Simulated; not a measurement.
**In in [Kr] 4d10 5s2 5p1: an all-electron calculation**

Wanted: eigenvalues, radial structure and energy terms of neutral indium.

Program: a radial shooting solver on a logarithmic mesh, Libxc functionals. Level of theory: scalar-relativistic Kohn-Sham, LDA (Slater exchange, Perdew-Wang correlation), spin-polarised, spherical densities, finite nucleus; open shells are filled with parallel spins first. These are calculated values, not measurements, unless marked.

## (1) The system

```
element            : indium (Z = 49)
charge             : 0
electrons          : 49
configuration      : [Kr] 4d10 5s2 5p1
nuclear rms radius : 4.6156 fm
```

The outer shells:

In
```
[Kr] core
4d [↑↓][↑↓][↑↓][↑↓][↑↓]
5s [↑↓]
5p [↑ ][  ][  ]
```

## (2) The calculation

Input:

```text
Z 49
configuration [Kr] 4d10 5s2 5p1
relativity scalar-relativistic
functional lda,pw
spin polarised
nucleus finite rms 4.6156 fm
c 137.035999084
```

Q: Predict the outcome of this run.

**Answer**, as computed:

| quantity | value |
| --- | --- |
| total energy | -5876.31045 hartree |
| exchange-correlation share of it | 2.63 % |
| −T/E | 1.0420 |
| highest occupied level | 5p up, -2.900 eV |
| most extended occupied level | 5p up, <r> = 3.64 bohr |
| radius at density 0.001 e/bohr³ | 4.62 bohr |
| maxima of the radial density | 4 |
| ionisation energy, NIST | 5.786 (exp.) eV |

What this shows: The radial density shows 4 maxima for 5 occupied principal shells; where shells overlap, one shows as a shoulder or not at all. −T/E is 1.042: with relativity the kinetic term as defined here no longer equals −E. The top level binds by 2.900 eV, 50 % of the NIST ionisation energy of 5.786 eV; the potential of a semilocal functional falls off too fast, so its top eigenvalue is too shallow. Open shells are spherical and high-spin; term and fine-structure splittings are not resolved. Spin-orbit splitting is averaged out at the scalar-relativistic level.

**Sources of the measured values.**

From NIST: ionisation energy of In 5.78636 eV.

Run time: the run behind this took 0.29 s (wall time) on one thread (processor not recorded).
